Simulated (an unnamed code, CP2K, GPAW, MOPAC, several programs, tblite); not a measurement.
# MgBr2: cheap methods against density-functional theory, part 2 of 2

Aim: run MgBr2 through methods of unlike cost and see what each gets.

Several programs; a static lattice, no spin polarisation. The steps go on from the part before.

## (6) PBE/DZVP (small basis, CP2K 2026.2)

The COD entry's cell or inner coordinates are ideal or old and differ from later refinements, so a difference from it is no clean test against experiment.

A small atomic basis brings errors of its own in gap and pressure, and the grid adds noise to the pressure.

The input, run.inp:

```
&GLOBAL
 PROJECT run
 RUN_TYPE ENERGY_FORCE
 PRINT_LEVEL LOW
&END GLOBAL
&FORCE_EVAL
 METHOD QS
 STRESS_TENSOR ANALYTICAL
 &DFT
  BASIS_SET_FILE_NAME BASIS_MOLOPT
  POTENTIAL_FILE_NAME GTH_POTENTIALS
  &QS
   EXTRAPOLATION USE_GUESS
  &END QS
  &MGRID
   CUTOFF 700
   REL_CUTOFF 50
  &END MGRID
  &XC
   &XC_FUNCTIONAL PBE
   &END XC_FUNCTIONAL
  &END XC
  &KPOINTS
   SCHEME MONKHORST-PACK 5 5 5
   SYMMETRY F
   FULL_GRID F
  &END KPOINTS
  &SCF
   ADDED_MOS 9
   EPS_SCF 1e-6
   MAX_SCF 80
   &DIAGONALIZATION
   &END DIAGONALIZATION
   &MIXING
    METHOD BROYDEN_MIXING
    ALPHA 0.3
   &END MIXING
   &SMEAR
    METHOD FERMI_DIRAC
    ELECTRONIC_TEMPERATURE [K] 232
   &END SMEAR
   &PRINT
    &ITERATION_INFO
    &END ITERATION_INFO
   &END PRINT
  &END SCF
  &PRINT
   &BAND_STRUCTURE
    FILE_NAME bands.bs
    ADDED_MOS 6
    &KPOINT_SET
     UNITS B_VECTOR
     SPECIAL_POINT 0.00000000 0.00000000 0.00000000
     NPOINTS 0
    &END KPOINT_SET
    &KPOINT_SET
     UNITS B_VECTOR
     SPECIAL_POINT 0.50000000 0.00000000 0.00000000
     NPOINTS 0
    &END KPOINT_SET
    &KPOINT_SET
     UNITS B_VECTOR
     SPECIAL_POINT 0.33333333 0.33333333 0.00000000
     NPOINTS 0
    &END KPOINT_SET
    &KPOINT_SET
     UNITS B_VECTOR
     SPECIAL_POINT 0.00000000 0.00000000 0.50000000
     NPOINTS 0
    &END KPOINT_SET
    &KPOINT_SET
     UNITS B_VECTOR
     SPECIAL_POINT 0.50000000 0.00000000 0.50000000
     NPOINTS 0
    &END KPOINT_SET
    &KPOINT_SET
     UNITS B_VECTOR
     SPECIAL_POINT 0.33333333 0.33333333 0.50000000
     NPOINTS 0
    &END KPOINT_SET
    &KPOINT_SET
     UNITS B_VECTOR
     SPECIAL_POINT 0.25000000 0.00000000 0.00000000
     NPOINTS 0
    &END KPOINT_SET
    &KPOINT_SET
     UNITS B_VECTOR
     SPECIAL_POINT 0.00000000 0.25000000 0.00000000
     NPOINTS 0
    &END KPOINT_SET
    &KPOINT_SET
     UNITS B_VECTOR
     SPECIAL_POINT 0.00000000 0.00000000 0.25000000
     NPOINTS 0
    &END KPOINT_SET
    &KPOINT_SET
     UNITS B_VECTOR
     SPECIAL_POINT 0.25000000 0.25000000 0.00000000
     NPOINTS 0
    &END KPOINT_SET
    &KPOINT_SET
     UNITS B_VECTOR
     SPECIAL_POINT 0.25000000 0.00000000 0.25000000
     NPOINTS 0
    &END KPOINT_SET
    &KPOINT_SET
     UNITS B_VECTOR
     SPECIAL_POINT 0.00000000 0.25000000 0.25000000
     NPOINTS 0
    &END KPOINT_SET
    &KPOINT_SET
     UNITS B_VECTOR
     SPECIAL_POINT 0.25000000 0.25000000 0.25000000
     NPOINTS 0
    &END KPOINT_SET
   &END BAND_STRUCTURE
  &END PRINT
 &END DFT
 &SUBSYS
  &CELL
   A 3.82722820 0.00000000 0.00000000
   B -1.91361410 3.31447685 0.00000000
   C 0.00000000 -0.00000000 6.27046877
  &END CELL
  &COORD
   SCALED
   Mg -0.00000000 0.00000000 0.00000000
   Br 0.33333333 0.66666667 0.23919862
   Br 0.66666667 0.33333333 0.76080138
  &END COORD
  &KIND Mg
   BASIS_SET DZVP-MOLOPT-SR-GTH
   POTENTIAL GTH-PBE
  &END KIND
  &KIND Br
   BASIS_SET DZVP-MOLOPT-SR-GTH
   POTENTIAL GTH-PBE
  &END KIND
 &END SUBSYS
 &PRINT
  &STRESS_TENSOR
  &END STRESS_TENSOR
  &FORCES
  &END FORCES
 &END PRINT
&END FORCE_EVAL
```

Run with:

```sh
$ cp2k.psmp -i run.inp
```

Log, shortened:

```text
[...]
 CP2K| version string:                                       CP2K version 2026.2
[...]
                             - Atoms:                                          3
[...]
                             - Spherical basis functions:                     35
[...]
 Number of electrons:                                                         24
[...]
     1 NoMix/Diag. 0.30E+00     1.85572341       -90.4157339234 -9.04E+01
[...]
    12 Broy./Diag. 0.30E+00     0.00000017       -90.2674864699  1.38E-05
  *** SCF run converged in    12 steps ***
[...]
  Overlap energy of the core charge distribution:               0.00000000000000
  Self energy of the core charge distribution:               -201.63728439555473
  Core Hamiltonian energy:                                     55.72695480248585
  Hartree energy:                                              69.55924230450319
  Exchange-correlation energy:                                -13.91639918136092
  Electronic entropic energy:                                  -0.00000000000000
  Fermi energy:                                                 0.17322870458832
  Total energy:                                               -90.26748646992660
  Total energy (extrapolated to T->0):                        -90.26748646992660
[...]
 ENERGY| Total FORCE_EVAL ( QS ) energy [hartree]            -90.267480355881034
 FORCES| Atomic forces [hartree/bohr]
 FORCES|   Atom     x               y               z               |f|
 FORCES|      1  5.61805061E-12 -7.89349157E-10 -2.30392292E-09   2.43539822E-09
 FORCES|      2 -1.68036920E-05  9.70158613E-06  6.28121623E-03   6.28124620E-03
 FORCES|      3  1.68036925E-05 -9.70081072E-06 -6.28121394E-03   6.28124391E-03
 FORCES| Sum     6.09394626E-12 -1.39394983E-11 -6.92388334E-12
 FORCES| Total atomic force                                       1.67148423E-11
 STRESS| Analytical stress tensor [bar]
 STRESS|                        x                   y                   z
 STRESS|      x        3.59736565565E+04  -7.65381070899E+02  -4.91411182053E+01
 STRESS|      y       -7.65381070899E+02   3.50898676781E+04   2.83631937618E+01
 STRESS|      z       -4.91411182053E+01   2.83631937618E+01   2.45485275780E+04
 STRESS| 1/3 Trace                                             3.18706839375E+04
 STRESS| Determinant                                           3.09733804043E+13
[...]
```

Gap 4.23 eV; pressure 3.2 GPa.

Further single points at scaled volumes (the reference cell, shape and fractional coordinates held; logs not shown):

```csv
volume (Å³/atom),"energy (meV/atom, from the lowest)"
23.33,147.6
24.92,63.0
26.51,18.1
28.11,0.0
29.70,1.6
```

A third-order Birch-Murnaghan fit gives V₀ = 28.73 Å³ an atom and B₀ = 30 GPa, with shape and fractional coordinates held. In a layered crystal such scaling stretches the stiff bonds within the layers too, so it hides the weak binding between them.

## (7) coarse PBE (low cutoff and mesh, the unnamed code)

The input, input.yaml:

```yaml
crystal:
  lattice:
    - [3.8272282038, 0.0, 0.0]
    - [-1.9136141019, 3.3144768505, 0.0]
    - [0.0, 0.0, 6.2704687735]
  atoms:
    - { symbol: Mg, position: [0.0, 0.0, 0.0] }
    - { symbol: Br, position: [0.3333333333, 0.6666666667, 0.2391986169] }
    - { symbol: Br, position: [0.6666666667, 0.3333333333, 0.7608013831] }
kpoints:
  mp_grid: { grid: [6, 6, 2] }
  band_path:
    path:
      - [0.0, 0.0, 0.0]
      - [0.5, 0.0, 0.0]
      - [0.3333333333, 0.3333333333, 0.0]
      - [0.0, 0.0, 0.5]
      - [0.5, 0.0, 0.5]
      - [0.3333333333, 0.3333333333, 0.5]
    npoints: 1
hamiltonian:
  xc: pbe
scf:
  occupations: { method: fermi_dirac, width: 0.02 }
  n_extra_bands: 4
output:
  forces: true
  stress: true
  eigenvalues: true
basis:
  ecutwfc: 260
```

Run with:

```sh
$ dft run input.yaml --threads 2 --pin off --max-ram 2764MiB --backend cpu --events-out ev --progress --plain --runs-dir out
```

Log, shortened:

```text
Warning: basis.ecutwfc = 260 eV is below the records' recommended 420 eV, and the density's cutoff is lower with it unless basis.ecutrho_ratio is high enough to keep the records' density cutoff: compare with a run at a higher cutoff
Warning: RAYON_NUM_THREADS=2 ignored (pool sized by the plan → 2); use --threads N
scf.n_extra_bands = 4 over 12 filled bands (N_el = 24.0): the run solves 16 bands
[...]
Pseudopotentials: kind: paw
Pseudopotential: Mg, paw, valence charge 10, recommended cutoff 420 eV (normal), Mg.paw
Pseudopotential: Br, paw, valence charge 7, recommended cutoff 420 eV (normal), Br.paw
Functional definition: PBE
[...]
Crystal: 3 atoms, lattice volume = 79.543 Å³
Basis set: ecut = 260 eV, 737 PW (Γ), exchange–correlation on 48×48×72 points (8 copies of the dense FFT grid, shifted against one another)
Bands: 16, of which v1, the nominal top of the filled ones, is band 12 counted from 1 (11 counted from 0)
Symmetry: 12 space group operations
Space group: P-3m1 (ITA 164), of the structure as read, at distance tolerance 4.3e-5 Å
k-points: 14 of 72
[...]
SCF iter   1: F=—  HF=-7494.275970 eV  |F-HF|=—  |Δ(HF+E_count)|=         —  Δρ=3.09e-3  dr2=2.02e-3  ethr=1.77e-3  ⟨swp⟩=6.7  Hψ=1339  notcnv=0
[...]
SCF iter   6: F=-7494.276577 eV  HF=-7494.276577 eV  |F-HF|=1.93e-9  |Δ(HF+E_count)|=   2.96e-8  Δρ=1.14e-6  dr2=8.71e-10  ethr=7.53e-11  ⟨swp⟩=2.1  Hψ=812  notcnv=0
[...]
NSCF: frozen V_eff on 6 k-points
SCF converged after 6 iterations
Free energy (F): -7494.276577 eV
[...]
E sigma→0 (E₀):  -7494.276577 eV
Fermi energy:    4.966739 eV
[...]
--- Forces (eV/Å), atoms counted from 1 ---
  atom   1  Mg    -0.00000000     0.00000000     0.00000000
  atom   2  Br     0.00000000     0.00000000     0.05005310
  atom   3  Br    -0.00000000    -0.00000000    -0.05005310
[...]
--- Stress (GPa, compression-positive) ---
        1.665335       0.000000       0.000000
       -0.000000       1.665335       0.000000
        0.000000       0.000000       1.827292
  P = ⅓ Tr σ = 1.7193 GPa (17.193 kbar)
--- Band table (eV; the first three rows and the last of 14) ---
  k-point 0: bands = ["-71.7343", "-38.4874", "-38.4739", "-38.4739", "-11.0740", "-10.4041", "-0.6816", "2.1780", "2.1780", "2.5910", "2.5910", "2.7603", "7.1719", "8.7044", "11.6308", "11.6308"]
[...]
```

Wall time 0.94 s (2 threads of Arm Neoverse N1, shared host); peak memory 0.25 GiB.

Gap 4.41 eV; pressure 1.7 GPa.

Further single points at scaled volumes (the reference cell, shape and fractional coordinates held; logs not shown):

```csv
volume (Å³/atom),"energy (meV/atom, from the lowest)"
24.39,57.1
25.45,25.8
26.51,6.2
27.57,0.0
28.64,6.0
29.70,14.9
```

A third-order Birch-Murnaghan fit gives V₀ = 27.67 Å³ an atom and B₀ = 36 GPa, with shape and fractional coordinates held. In a layered crystal such scaling stretches the stiff bonds within the layers too, so it hides the weak binding between them.

## (8) r2SCAN (plane waves, the unnamed code)

input.yaml: that of step 7 with these lines changed.

```diff
@@ -10,3 +10,3 @@
 kpoints:
-  mp_grid: { grid: [6, 6, 2] }
+  mp_grid: { grid: [12, 12, 4] }
   band_path:
@@ -21,5 +21,5 @@
 hamiltonian:
-  xc: pbe
+  xc: r2scan
 scf:
-  occupations: { method: fermi_dirac, width: 0.02 }
+  occupations: { method: fixed }
   n_extra_bands: 4
@@ -29,3 +29 @@
   eigenvalues: true
-basis:
-  ecutwfc: 260
```

Run with:

```sh
$ dft run input.yaml --threads 2 --pin off --max-ram 2764MiB --backend cpu --events-out ev --progress --plain --runs-dir out
```

Log, shortened:

```text
Warning: RAYON_NUM_THREADS=2 ignored (pool sized by the plan → 2); use --threads N
scf.n_extra_bands = 4 over 12 filled bands (N_el = 24.0): the run solves 16 bands
[...]
[... 1 set-up line as earlier in the session ...]
Pseudopotential: Mg, paw, valence charge 10, recommended cutoff 500 eV (meta_gga), Mg.paw
Pseudopotential: Br, paw, valence charge 7, recommended cutoff 500 eV (meta_gga), Br.paw
Functional definition: r2SCAN
[...]
Crystal: 3 atoms, lattice volume = 79.543 Å³
Basis set: ecut = 500 eV, 1985 PW (Γ), exchange–correlation on 120×120×192 points (64 copies of the dense FFT grid, shifted against one another)
Bands: 16, of which v1, the nominal top of the filled ones, is band 12 counted from 1 (11 counted from 0)
[... 2 set-up lines as earlier in the session ...]
k-points: 69 of 576
[...]
SCF iter   6: F=-7517.262023 eV  HF=-7517.262023 eV  |F-HF|=5.50e-9  |Δ(HF+E_count)|=   1.83e-7  Δρ=3.21e-6  dr2=6.65e-9  dr2_τ=2.94e-10  ethr=4.17e-10  ⟨swp⟩=8.4  Hψ=6407  notcnv=0
[...]
NSCF: frozen V_eff on 6 k-points
SCF converged after 6 iterations
Free energy (F): -7517.262023 eV
[...]
E sigma→0 (E₀):  -7517.262023 eV
Fermi energy:    2.385295 eV
[...]
--- Forces (eV/Å), atoms counted from 1 ---
  atom   1  Mg    -0.00000000     0.00000000     0.00000000
  atom   2  Br     0.00000000     0.00000000    -0.02182606
  atom   3  Br    -0.00000000    -0.00000000     0.02182606
[...]
--- Stress (GPa, compression-positive) ---
        0.684084       0.000000       0.000000
        0.000000       0.684084       0.000000
        0.000000       0.000000       0.670789
  P = ⅓ Tr σ = 0.6797 GPa (6.797 kbar)
--- Band table (eV; the first three rows and the last of 69) ---
  k-point 0: bands = ["-74.7870", "-39.8870", "-39.8854", "-39.8854", "-11.9819", "-11.2721", "-1.0733", "1.7772", "1.7772", "2.2093", "2.2093", "2.3853", "7.5894", "9.0473", "11.9996", "11.9996"]
[...]
```

Run time: 12 s. Hardware: 2 threads of Arm Neoverse N1, shared host; peak memory 0.55 GiB.

Gap 5.20 eV; pressure 0.7 GPa.

## (9) The ladder

Run the same way but not shown above: PBE/single-zeta, PBE/SZV, GLLB-SC, PBE.

Gap and time are those of the single point on the reference cell; the volume comes from each method's relaxation, or else from its energy curve; the modulus is at fixed shape. Times are rough (shared host). GLLB-SC's gap includes its derivative discontinuity.

```csv
method,kind,gap (eV),volume (Å³/atom),B₀ (GPa),atoms computed,CPU time
PM6,semi-empirical,6.18,–,–,54,–
PM7,semi-empirical,7.86,28.46,50,54,–
GFN1-xTB (tblite),tight binding,2.87,27.42,35,54,–
GFN2-xTB (tblite),tight binding,5.54,27.38,29,54,–
PBE/DZVP,small basis,4.23,28.73,30,3,–
PBE/single-zeta,small basis,4.11,–,–,3,–
PBE/SZV,small basis,3.13,–,–,3,–
coarse PBE,low cutoff and mesh,4.41,27.67,36,3,1.6 s
GLLB-SC,model potential,7.52,–,–,3,–
PBE,plane waves,4.36,–,–,3,9.3 s
r2SCAN,plane waves,5.20,–,–,3,24 s
```

## (10) Summary of results

This closing draws on all 2 parts.

| quantity | value |
| --- | --- |
| r2SCAN | gap 5.20 eV |
| gap: nearest and farthest of the other methods | GFN2-xTB (tblite) (+0.34 eV), PM7 (+2.66 eV) |

What this shows: For the gap, of the 9 methods compared (full PBE left aside), GFN2-xTB (tblite) comes nearest to r2SCAN and PM7 is farthest. A minimal basis or a coarse cutoff and mesh shifts results by its own error, so closeness to r2SCAN can be chance. Cluster runs see only the k-points that fold onto the zone centre, so their gaps can miss the band edges. GLLB-SC is compared with its derivative discontinuity added. No r2SCAN modulus is at hand, so moduli aren't ranked. r2SCAN is a yardstick, not the truth: it usually gives gaps below the measured ones.
